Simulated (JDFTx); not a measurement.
The system is Si.

```
Si
1.0
    -1.62691    1.62691    1.32033
     1.62691   -1.62691    1.32033
     1.62691    1.62691   -1.32033
Si
1
Direct
  0.00000 0.00000 0.00000
```

This isn't the form of Si at room conditions, which is diamond.

| Item | Value |
| --- | --- |
| Program | JDFTx 1.7.0 (patched build) |
| Task | relaxation of cell and atoms |
| Functional | TPSS |
| Potentials or basis | SG15-PBE-1.2 with smoothed tails |
| Cutoff | 1088 eV |
| Density cutoff | 4354 eV |
| k mesh | 6 × 6 × 6 |
| Occupations | fermi-dirac, width 0.05 eV |
| Spin | no spin polarisation |

At the start: pressure 1.7 GPa; volume 13.98 Å³/atom.

Question: Where does the relaxation end?

Answer: Over 9 steps the energy falls by 14.9 meV/atom and the volume is 14.62 Å³/atom (+4.6 %); space group I4/mmm (No. 139, to 0.05 Å).

Step by step:
```csv
step,energy change (eV),largest force (eV/Å),pressure (GPa),volume (Å³)
1,0.0000,0.0000,1.68,13.98
2,-0.0003,0.0000,1.41,14.01
3,-0.0012,0.0000,0.07,14.18
4,-0.0134,0.0000,1.64,14.40
5,-0.0148,0.0000,0.40,14.53
6,-0.0149,0.0000,0.24,14.57
7,-0.0149,0.0000,-0.02,14.62
8,-0.0149,0.0000,-0.01,14.62
9,-0.0149,0.0000,0.00,14.62
```

Final structure:
```
Si
1.0
    -1.69048    1.69048    1.27914
     1.69048   -1.69048    1.27914
     1.69048    1.69048   -1.27914
Si
1
Direct
  0.00000 0.00000 0.00000
```

Caveat: the k mesh is coarse (spacing up to 0.51 Å⁻¹), so the values aren't converged; meta-GGA forces are noisy on this grid; the potentials were made for another functional, which shifts forces and pressure.

The TPSS cell relaxation behind this needed 2 min on one thread of Intel Xeon at 2.7 GHz. The command was `jdftx -c 1 -i Si.in -o Si.out`. The host was shared, so the time is rough.
